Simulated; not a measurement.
# C5H13InO: a spread of methods and bases

How do the results and run time of C5H13InO respond when the settings are drawn wide?

The runs use an electronic-structure code, Gaussian basis; the settings change from run to run.

1 further run of the same task is left out (it didn't finish).

**1. The molecule**

The geometry comes from an earlier relaxation with PBE0-D4 in a triple-zeta def2 set; it is a stationary point, not always the lowest conformer. In takes a core potential in def2 sets; no spin-orbit term is included.

SMILES `C[O][In]([CH3])[CH](C)C`, 20 atoms, charge 0, spin multiplicity 1.

Atoms are counted from 1 here; the program's logs count them from 0.

Bond lengths: C1–O2 1.392 Å, C1–H8 1.100 Å, C1–H9 1.099 Å, C1–H10 1.102 Å, O2–In3 2.012 Å, In3–C4 2.145 Å, In3–C5 2.163 Å, C4–H11 1.089 Å, C4–H12 1.091 Å, C4–H13 1.091 Å, C5–C6 1.523 Å, C5–C7 1.523 Å, C5–H14 1.094 Å, C6–H15 1.098 Å, C6–H16 1.093 Å, C6–H17 1.094 Å, C7–H18 1.093 Å, C7–H19 1.094 Å and more. Angles: O2–C1–H8 110.9°, O2–C1–H9 110.9°, O2–C1–H10 113.9°, H8–C1–H9 107.1°, H8–C1–H10 106.9°, H9–C1–H10 106.9°, C1–O2–In3 125.0°, O2–In3–C4 111.3°, O2–In3–C5 103.9°, C4–In3–C5 144.8°, In3–C4–H11 111.6°, In3–C4–H12 109.2°, In3–C4–H13 109.3°, H11–C4–H12 109.2°, H11–C4–H13 109.2°, H12–C4–H13 108.3°, In3–C5–C6 109.4°, In3–C5–C7 109.4° and more.

**2. RPBE/x2c-TZVPPall**

Options: coordinates scaled by 0.96, a point charge of -1.00 e beside it, relativity set to scalar.

The input, in.yaml:

```yaml
crystal:
  periodic: [false, false, false]
  atoms:
    - {symbol: C, position_ang: [1.073020, -2.485338, -0.788158]}
    - {symbol: O, position_ang: [0.411213, -1.539487, -0.114586]}
    - {symbol: In, position_ang: [0.333498, 0.325976, -0.609587]}
    - {symbol: C, position_ang: [1.408054, 0.687688, -2.328668]}
    - {symbol: C, position_ang: [-0.845117, 1.186450, 0.867824]}
    - {symbol: C, position_ang: [-0.196292, 1.014215, 2.167103]}
    - {symbol: C, position_ang: [-2.170608, 0.568925, 0.852195]}
    - {symbol: H, position_ang: [1.803860, -2.940123, -0.177274]}
    - {symbol: H, position_ang: [0.416954, -3.248244, -1.107017]}
    - {symbol: H, position_ang: [1.571890, -2.128350, -1.650486]}
    - {symbol: H, position_ang: [1.356978, 1.693538, -2.610622]}
    - {symbol: H, position_ang: [2.410129, 0.425002, -2.171360]}
    - {symbol: H, position_ang: [1.030207, 0.092829, -3.104029]}
    - {symbol: H, position_ang: [-0.935427, 2.211009, 0.656714]}
    - {symbol: H, position_ang: [-0.805376, 1.398989, 2.936311]}
    - {symbol: H, position_ang: [-0.028842, 0.000040, 2.379502]}
    - {symbol: H, position_ang: [0.727569, 1.509625, 2.225841]}
    - {symbol: H, position_ang: [-2.110357, -0.469599, 0.991838]}
    - {symbol: H, position_ang: [-2.685443, 0.740898, -0.046547]}
    - {symbol: H, position_ang: [-2.765918, 0.955948, 1.631017]}
basis:
  gaussian: {orbitals: x2c-TZVPPall, point_charges: [{charge: -1.00, position_ang: [5.331, -0.657, -0.071]}]}
hamiltonian: {xc: {name: RPBE}, pseudopotentials: {relativity: scalar}}
```

Started as:

```bash
$ dft run in.yaml --threads 2 --pin off --events-out ev --progress --plain --max-ram 32768MiB --backend cuda --devices 0, --max-vram 18GiB
```

Standard output:

```text
Functional definition: RPBE
  name "RPBE"
  cite "Hammer, Hansen & Nørskov, Phys. Rev. B 59, 7413 (1999) doi:10.1103/PhysRevB.59.7413"
  cite "Perdew, Burke & Ernzerhof, Phys. Rev. Lett. 77, 3865 (1996) doi:10.1103/PhysRevLett.77.3865"
  parameter kappa = 0.804
  parameter beta = 0.06672455060314922
  exchange = rpbe_x(kappa = kappa, mu = beta*pi^2/3)
  correlation = pbe_c(beta = beta)
2371 factors; their error is unknown
mean field evaluation 1: about -167442.7710 eV, gradient 1.3e2 eV
mean field evaluation 2: about -167297.8979 eV, gradient 2.6e2 eV
mean field evaluation 4: about -167479.0181 eV, gradient 1.6e1 eV
mean field evaluation 8: about -167479.4694 eV, gradient 4.2e-1 eV
mean field evaluation 16: about -167479.4261 eV, gradient 1.0e-3 eV
mean field -167479.42607846 eV, -6154.7553867511 hartree, gradient 5.0e-5 eV, S^2 0.000000; 0 other end points of the search recorded, 0 dependent functions left out
reference -167479.42614070 eV, -6154.7553890384 hartree; 50, 50 occupied and 378, 378 virtual orbitals, 2371 factors
Total energy: -167479.42614070 eV, -6154.7553890384 hartree
Relativity: scalar
```

It took 22 s on 1 × H100 (card shared with other runs) with 2 threads of AMD EPYC 7R13, shared host; peak host memory 0.93 GiB.

**3. SVWN5/ANO-RCC-VTZP**

The input, in.yaml:

```yaml
crystal:
  periodic: [false, false, false]
  atoms:
    - {symbol: C, position_ang: [1.117729, -2.588894, -0.820998]}
    - {symbol: O, position_ang: [0.428347, -1.603632, -0.119360]}
    - {symbol: In, position_ang: [0.347394, 0.339558, -0.634987]}
    - {symbol: C, position_ang: [1.466723, 0.716342, -2.425696]}
    - {symbol: C, position_ang: [-0.880331, 1.235885, 0.903984]}
    - {symbol: C, position_ang: [-0.204471, 1.056474, 2.257399]}
    - {symbol: C, position_ang: [-2.261050, 0.592630, 0.887703]}
    - {symbol: H, position_ang: [1.879020, -3.062628, -0.184660]}
    - {symbol: H, position_ang: [0.434327, -3.383588, -1.153143]}
    - {symbol: H, position_ang: [1.637385, -2.217031, -1.719256]}
    - {symbol: H, position_ang: [1.413518, 1.764102, -2.719398]}
    - {symbol: H, position_ang: [2.510551, 0.442710, -2.261834]}
    - {symbol: H, position_ang: [1.073133, 0.096697, -3.233364]}
    - {symbol: H, position_ang: [-0.974403, 2.303135, 0.684077]}
    - {symbol: H, position_ang: [-0.838934, 1.457280, 3.058658]}
    - {symbol: H, position_ang: [-0.030044, 0.000042, 2.478647]}
    - {symbol: H, position_ang: [0.757885, 1.572526, 2.318584]}
    - {symbol: H, position_ang: [-2.198288, -0.489165, 1.033165]}
    - {symbol: H, position_ang: [-2.797337, 0.771769, -0.048486]}
    - {symbol: H, position_ang: [-2.881165, 0.995779, 1.698976]}
basis:
  gaussian: {orbitals: ANO-RCC-VTZP}
hamiltonian: {xc: {name: SVWN5}}
output: {forces: true}
```

The command is unchanged.

Standard output (excerpt; [...] marks lines left out):

```text
Functional definition: SVWN5
  name "SVWN5"
  cite "Dirac, Proc. Camb. Phil. Soc. 26, 376 (1930) doi:10.1017/S0305004100016108"
  cite "Slater, Phys. Rev. 81, 385 (1951) doi:10.1103/PhysRev.81.385"
  cite "Vosko, Wilk & Nusair, Can. J. Phys. 58, 1200 (1980) doi:10.1139/p80-159"
[...]
2656 factors; their error is unknown
[...]
mean field -167254.16841936 eV, -6146.4773204642 hartree, gradient 6.0e-5 eV, S^2 0.000000; 0 other end points of the search recorded, 0 dependent functions left out
[...]
reference -167254.16853308 eV, -6146.4773246433 hartree; 50, 50 occupied and 380, 380 virtual orbitals, 2656 factors
Total energy: -167254.16853308 eV, -6146.4773246433 hartree
Relativity: scalar
Atom 0 at     1.117729    -2.588894    -0.820998 Å, force    -0.160434     0.303250     0.138523 eV/Å
Atom 1 at     0.428347    -1.603632    -0.119360 Å, force    -0.017187     0.128813    -0.016068 eV/Å
[...]
Atom 10 at     1.413518     1.764102    -2.719398 Å, force    -0.047564     0.242503    -0.016278 eV/Å
Atom 11 at     2.510551     0.442710    -2.261834 Å, force     0.236802    -0.079689     0.072280 eV/Å
Atom 12 at     1.073133     0.096697    -3.233364 Å, force    -0.115370    -0.165057    -0.166247 eV/Å
Atom 13 at    -0.974403     2.303135     0.684077 Å, force     0.018750     0.233955    -0.107489 eV/Å
Atom 14 at    -0.838934     1.457280     3.058658 Å, force    -0.189455     0.098563     0.168758 eV/Å
Atom 15 at    -0.030044     0.000042     2.478647 Å, force     0.034765    -0.287809     0.033398 eV/Å
Atom 16 at     0.757885     1.572526     2.318584 Å, force     0.224435     0.112734     0.010610 eV/Å
Atom 17 at    -2.198288    -0.489165     1.033165 Å, force     0.045915    -0.286001     0.039941 eV/Å
Atom 18 at    -2.797337     0.771769    -0.048486 Å, force    -0.119322     0.035331    -0.218622 eV/Å
Atom 19 at    -2.881165     0.995779     1.698976 Å, force    -0.115854     0.114751     0.217549 eV/Å
Dipole moment:     0.029135     0.419580    -0.179826 e Å
```

It took 15 s on 1 × H100 (card shared with other runs) with 2 threads of AMD EPYC 7R13, shared host; peak host memory 1.3 GiB.

Largest force 0.568 eV/Å, dipole 2.20 D.

**4. HSE06/def2-TZVPD**

Options: charge +1, multiplicity 2, coordinates scaled by 1.05, density fitting with def2-universal-jkfit, a grid of angular degree 47.

The input, in.yaml:

```yaml
crystal:
  periodic: [false, false, false]
  atoms:
    - {symbol: C, position_ang: [1.173616, -2.718339, -0.862048]}
    - {symbol: O, position_ang: [0.449765, -1.683814, -0.125329]}
    - {symbol: In, position_ang: [0.364763, 0.356536, -0.666736]}
    - {symbol: C, position_ang: [1.540059, 0.752159, -2.546980]}
    - {symbol: C, position_ang: [-0.924347, 1.297679, 0.949183]}
    - {symbol: C, position_ang: [-0.214695, 1.109298, 2.370269]}
    - {symbol: C, position_ang: [-2.374103, 0.622261, 0.932088]}
    - {symbol: H, position_ang: [1.972971, -3.215759, -0.193893]}
    - {symbol: H, position_ang: [0.456044, -3.552767, -1.210800]}
    - {symbol: H, position_ang: [1.719254, -2.327882, -1.805219]}
    - {symbol: H, position_ang: [1.484194, 1.852307, -2.855368]}
    - {symbol: H, position_ang: [2.636078, 0.464846, -2.374925]}
    - {symbol: H, position_ang: [1.126789, 0.101532, -3.395032]}
    - {symbol: H, position_ang: [-1.023123, 2.418291, 0.718280]}
    - {symbol: H, position_ang: [-0.880880, 1.530144, 3.211591]}
    - {symbol: H, position_ang: [-0.031546, 0.000044, 2.602580]}
    - {symbol: H, position_ang: [0.795779, 1.651152, 2.434513]}
    - {symbol: H, position_ang: [-2.308202, -0.513623, 1.084823]}
    - {symbol: H, position_ang: [-2.937204, 0.810357, -0.050911]}
    - {symbol: H, position_ang: [-3.025223, 1.045568, 1.783925]}
basis:
  gaussian: {orbitals: def2-TZVPD, fitting: {mean_field: def2-universal-jkfit}, final_grid: {core_spheres: 20, valence_spheres: 16, degree: 47}}
total_charge: 1
magnetization: {spin_polarized: true, initial_magnetization: 1}
hamiltonian: {xc: {name: HSE06}}
```

The command is unchanged.

Standard output (excerpt; [...] marks lines left out):

```text
Functional definition: HSE06
  name "HSE06"
  cite "Heyd, Scuseria & Ernzerhof, J. Chem. Phys. 118, 8207 (2003) doi:10.1063/1.1564060"
  cite "Krukau, Vydrov, Izmaylov & Scuseria, J. Chem. Phys. 125, 224106 (2006) doi:10.1063/1.2404663"
  cite "Heyd & Scuseria, J. Chem. Phys. 120, 7274 (2004) doi:10.1063/1.1668634"
  cite "Ernzerhof & Perdew, J. Chem. Phys. 109, 3313 (1998) doi:10.1063/1.476928"
  cite "Perdew, Burke & Ernzerhof, Phys. Rev. Lett. 77, 3865 (1996) doi:10.1103/PhysRevLett.77.3865"
  parent pbe
[...]
  # The whole range is PBE's own exchange, as in plane waves. The composition of these papers is wPBEh.
[...]
904 factors; integrals over basis functions are off by at most 8.7e-1 eV
904 factors; integrals over basis functions are off by at most 2.1e-7 eV
[...]
mean field -12602.08404143 eV, -463.1180465231 hartree, gradient 2.8e-6 eV, S^2 0.764751; 6 other end points of the search recorded, 0 dependent functions left out
reference -12602.08410776 eV, -463.1180489610 hartree; 36, 35 occupied and 362, 363 virtual orbitals, 904 factors
Total energy: -12602.08410776 eV, -463.1180489610 hartree
```

Run time: 20 s. Hardware: 1 × H100 (card shared with other runs) with 2 threads of AMD EPYC 7R13, shared host; peak host memory 1 GiB.

⟨S²⟩ 0.765.

**5. B2GP-PLYP/ANO-RCC-VTZP**

This run has high accuracy.

The input, in.yaml:

```yaml
crystal:
  periodic: [false, false, false]
  atoms:
    - {symbol: C, position_ang: [1.117729, -2.588894, -0.820998]}
    - {symbol: O, position_ang: [0.428347, -1.603632, -0.119360]}
    - {symbol: In, position_ang: [0.347394, 0.339558, -0.634987]}
    - {symbol: C, position_ang: [1.466723, 0.716342, -2.425696]}
    - {symbol: C, position_ang: [-0.880331, 1.235885, 0.903984]}
    - {symbol: C, position_ang: [-0.204471, 1.056474, 2.257399]}
    - {symbol: C, position_ang: [-2.261050, 0.592630, 0.887703]}
    - {symbol: H, position_ang: [1.879020, -3.062628, -0.184660]}
    - {symbol: H, position_ang: [0.434327, -3.383588, -1.153143]}
    - {symbol: H, position_ang: [1.637385, -2.217031, -1.719256]}
    - {symbol: H, position_ang: [1.413518, 1.764102, -2.719398]}
    - {symbol: H, position_ang: [2.510551, 0.442710, -2.261834]}
    - {symbol: H, position_ang: [1.073133, 0.096697, -3.233364]}
    - {symbol: H, position_ang: [-0.974403, 2.303135, 0.684077]}
    - {symbol: H, position_ang: [-0.838934, 1.457280, 3.058658]}
    - {symbol: H, position_ang: [-0.030044, 0.000042, 2.478647]}
    - {symbol: H, position_ang: [0.757885, 1.572526, 2.318584]}
    - {symbol: H, position_ang: [-2.198288, -0.489165, 1.033165]}
    - {symbol: H, position_ang: [-2.797337, 0.771769, -0.048486]}
    - {symbol: H, position_ang: [-2.881165, 0.995779, 1.698976]}
basis:
  gaussian: {orbitals: ANO-RCC-VTZP}
hamiltonian: {xc: {name: B2GP-PLYP}}
accuracy: high
```

Same command.

Standard output (excerpt; [...] marks lines left out):

```text
Functional definition: B2GP-PLYP
  name "B2GP-PLYP"
  cite "Karton, Tarnopolsky, Lamère, Schatz & Martin, J. Phys. Chem. A 112, 12868 (2008) doi:10.1021/jp801805p"
  cite "Becke, Phys. Rev. A 38, 3098 (1988) doi:10.1103/PhysRevA.38.3098"
  cite "Lee, Yang & Parr, Phys. Rev. B 37, 785 (1988) doi:10.1103/PhysRevB.37.785"
[...]
8330 factors; integrals over basis functions are off by at most 4.9e-9 eV
[...]
mean field -167431.29555629 eV, -6152.9866226854 hartree, gradient 4.7e-8 eV, S^2 0.000000; 0 other end points of the search recorded, 0 dependent functions left out
24 core orbitals not correlated: weight in the atoms' cores, before any rotation towards them, 1.000 or more for the frozen orbitals, at most 0.000 for the correlated occupied ones
reference -167431.29559225 eV, -6152.9866240068 hartree; 26, 26 occupied and 380, 380 virtual orbitals, 8330 factors
second order -50.97631009 eV of doubles, -0.00000000 eV of singles
Total energy: -167449.64706388 eV, -6153.6610281502 hartree
Relativity: scalar
```

It took 2.3 min on 1 × H100 (card shared with other runs) with 2 threads of AMD EPYC 7R13, shared host; peak host memory 7.9 GiB.

**6. B97M-V/def2-mTZVP**

This run has atoms shaken by 0.08 Å.

The input, in.yaml:

```yaml
crystal:
  periodic: [false, false, false]
  atoms:
    - {symbol: C, position_ang: [1.194671, -2.597036, -0.806059]}
    - {symbol: O, position_ang: [0.388550, -1.594211, -0.097462]}
    - {symbol: In, position_ang: [0.321041, 0.260847, -0.597559]}
    - {symbol: C, position_ang: [1.340216, 0.668944, -2.383722]}
    - {symbol: C, position_ang: [-0.812785, 1.336081, 0.831394]}
    - {symbol: C, position_ang: [-0.272112, 1.119217, 2.217312]}
    - {symbol: C, position_ang: [-2.226967, 0.474897, 0.928731]}
    - {symbol: H, position_ang: [1.830029, -2.899642, -0.232515]}
    - {symbol: H, position_ang: [0.487598, -3.433361, -1.247401]}
    - {symbol: H, position_ang: [1.619148, -2.163322, -1.730235]}
    - {symbol: H, position_ang: [1.541578, 1.713313, -2.713277]}
    - {symbol: H, position_ang: [2.404431, 0.389779, -2.183598]}
    - {symbol: H, position_ang: [1.019987, 0.033358, -3.228712]}
    - {symbol: H, position_ang: [-1.120690, 2.334687, 0.854152]}
    - {symbol: H, position_ang: [-0.766218, 1.366161, 2.987573]}
    - {symbol: H, position_ang: [0.047369, -0.058476, 2.568745]}
    - {symbol: H, position_ang: [0.696886, 1.662037, 2.403662]}
    - {symbol: H, position_ang: [-2.175047, -0.406324, 1.098355]}
    - {symbol: H, position_ang: [-2.870040, 0.845126, -0.146522]}
    - {symbol: H, position_ang: [-2.913384, 0.979252, 1.646898]}
basis:
  gaussian: {orbitals: def2-mTZVP}
hamiltonian: {xc: {name: B97M-V}}
output: {forces: true}
```

Started as:

```bash
$ dft run in.yaml --threads 2 --pin off --events-out ev --progress --plain --max-ram 32768MiB --backend cpu
```

Standard output (excerpt; [...] marks lines left out):

```text
Functional definition: B97M-V
  name "B97M-V"
  cite "Mardirossian & Head-Gordon, J. Chem. Phys. 142, 074111 (2015) doi:10.1063/1.4907719"
  cite "Becke, J. Chem. Phys. 107, 8554 (1997) doi:10.1063/1.475007"
  cite "Vydrov & Van Voorhis, J. Chem. Phys. 133, 244103 (2010) doi:10.1063/1.3521275"
  # Of w^i u^j: cxij and so on, Table III.
[...]
  gx(w, u) = cx00 + cx01*u + cx02*u^2 + (cx10 + cx11*u)*w
  gss(w, u) = css00 + css02*u^2 + css10*w + (css32*w^3 + css42*w^4)*u^2
  gos(w, u) = cos00 + cos01*u + cos03*u^3 + cos10*w + cos32*w^3*u^2
[...]
      + integral(e_c_pw_mod_opposite_spin*gos(b97_w_opposite, b97_u_opposite)) + vv10(b, c)
2008 factors; their error is unknown
[...]
mean field -12615.13465558 eV, -463.5976477471 hartree, gradient 8.0e-5 eV, S^2 0.000000; 0 other end points of the search recorded, 0 dependent functions left out
[...]
Atom 10 at     1.541578     1.713313    -2.713277 Å, force    -0.970830    -0.592730     0.116117 eV/Å
Atom 11 at     2.404431     0.389779    -2.183598 Å, force    -0.638088    -0.385820    -0.097426 eV/Å
Atom 12 at     1.019987     0.033358    -3.228712 Å, force     0.144418     0.500500     0.304428 eV/Å
Atom 13 at    -1.120690     2.334687     0.854152 Å, force    -0.204754     1.625424    -0.979192 eV/Å
Atom 14 at    -0.766218     1.366161     2.987573 Å, force    -4.724191     2.205493     5.245967 eV/Å
Atom 15 at     0.047369    -0.058476     2.568745 Å, force    -0.833006     2.795646    -1.531274 eV/Å
Atom 16 at     0.696886     1.662037     2.403662 Å, force    -0.495035    -0.422971    -0.413336 eV/Å
Atom 17 at    -2.175047    -0.406324     1.098355 Å, force     0.828741   -11.107811     1.546911 eV/Å
Atom 18 at    -2.870040     0.845126    -0.146522 Å, force     1.663736    -1.914861     2.707786 eV/Å
Atom 19 at    -2.913384     0.979252     1.646898 Å, force     0.746870    -0.445973    -0.036669 eV/Å
Dipole moment:     0.157000     0.229474    -0.122098 e Å
```

Wall time 26 s (2 threads of AMD EPYC 7R13, shared host).

Largest force 15.975 eV/Å, dipole 1.46 D.

**7. PBE0/def2-TZVPD**

Set apart from the defaults: the search for lower states set to light.

The input, in.yaml:

```yaml
crystal:
  periodic: [false, false, false]
  atoms:
    - {symbol: C, position_ang: [1.117729, -2.588894, -0.820998]}
    - {symbol: O, position_ang: [0.428347, -1.603632, -0.119360]}
    - {symbol: In, position_ang: [0.347394, 0.339558, -0.634987]}
    - {symbol: C, position_ang: [1.466723, 0.716342, -2.425696]}
    - {symbol: C, position_ang: [-0.880331, 1.235885, 0.903984]}
    - {symbol: C, position_ang: [-0.204471, 1.056474, 2.257399]}
    - {symbol: C, position_ang: [-2.261050, 0.592630, 0.887703]}
    - {symbol: H, position_ang: [1.879020, -3.062628, -0.184660]}
    - {symbol: H, position_ang: [0.434327, -3.383588, -1.153143]}
    - {symbol: H, position_ang: [1.637385, -2.217031, -1.719256]}
    - {symbol: H, position_ang: [1.413518, 1.764102, -2.719398]}
    - {symbol: H, position_ang: [2.510551, 0.442710, -2.261834]}
    - {symbol: H, position_ang: [1.073133, 0.096697, -3.233364]}
    - {symbol: H, position_ang: [-0.974403, 2.303135, 0.684077]}
    - {symbol: H, position_ang: [-0.838934, 1.457280, 3.058658]}
    - {symbol: H, position_ang: [-0.030044, 0.000042, 2.478647]}
    - {symbol: H, position_ang: [0.757885, 1.572526, 2.318584]}
    - {symbol: H, position_ang: [-2.198288, -0.489165, 1.033165]}
    - {symbol: H, position_ang: [-2.797337, 0.771769, -0.048486]}
    - {symbol: H, position_ang: [-2.881165, 0.995779, 1.698976]}
basis:
  gaussian: {orbitals: def2-TZVPD}
hamiltonian: {xc: {name: PBE0}}
scf: {lower_state_search: light}
output: {forces: true}
```

Started as:

```bash
$ dft run in.yaml --threads 2 --pin off --events-out ev --progress --plain --max-ram 32768MiB --backend cuda --devices 0, --max-vram 18GiB
```

Standard output (excerpt; [...] marks lines left out):

```text
Functional definition: PBE0
  name "PBE0"
  cite "Adamo & Barone, J. Chem. Phys. 110, 6158 (1999) doi:10.1063/1.478522"
  cite "Perdew, Burke & Ernzerhof, Phys. Rev. Lett. 77, 3865 (1996) doi:10.1103/PhysRevLett.77.3865"
  parent pbe
[...]
2230 factors; their error is unknown
[...]
mean field -12612.01219113 eV, -463.4828992953 hartree, gradient 2.2e-5 eV, S^2 0.000000; 0 other end points of the search recorded, 0 dependent functions left out
[...]
reference -12612.01224545 eV, -463.4829012912 hartree; 36, 36 occupied and 362, 362 virtual orbitals, 2230 factors
Total energy: -12612.01224545 eV, -463.4829012912 hartree
Atom 0 at     1.117729    -2.588894    -0.820998 Å, force     0.015492    -0.031993    -0.012605 eV/Å
Atom 1 at     0.428347    -1.603632    -0.119360 Å, force     0.002391    -0.037876     0.009358 eV/Å
[...]
Atom 10 at     1.413518     1.764102    -2.719398 Å, force     0.001096     0.001326    -0.002296 eV/Å
Atom 11 at     2.510551     0.442710    -2.261834 Å, force     0.002382     0.002338    -0.002325 eV/Å
Atom 12 at     1.073133     0.096697    -3.233364 Å, force     0.000458     0.002460    -0.003396 eV/Å
Atom 13 at    -0.974403     2.303135     0.684077 Å, force    -0.000798     0.002130     0.000328 eV/Å
Atom 14 at    -0.838934     1.457280     3.058658 Å, force    -0.001080     0.002731     0.004745 eV/Å
Atom 15 at    -0.030044     0.000042     2.478647 Å, force     0.000910    -0.000493     0.006323 eV/Å
Atom 16 at     0.757885     1.572526     2.318584 Å, force     0.003383     0.002939     0.004091 eV/Å
Atom 17 at    -2.198288    -0.489165     1.033165 Å, force    -0.005423    -0.001940     0.001812 eV/Å
Atom 18 at    -2.797337     0.771769    -0.048486 Å, force    -0.005517     0.000896    -0.002268 eV/Å
Atom 19 at    -2.881165     0.995779     1.698976 Å, force    -0.004574     0.001919     0.002115 eV/Å
Dipole moment:     0.025825     0.464775    -0.190133 e Å
```

Wall time 5.5 s (1 × H100 (card shared with other runs) with 2 threads of AMD EPYC 7R13, shared host); peak host memory 0.99 GiB.

Largest force 0.039 eV/Å, dipole 2.42 D.

[end of part 1 of 2]
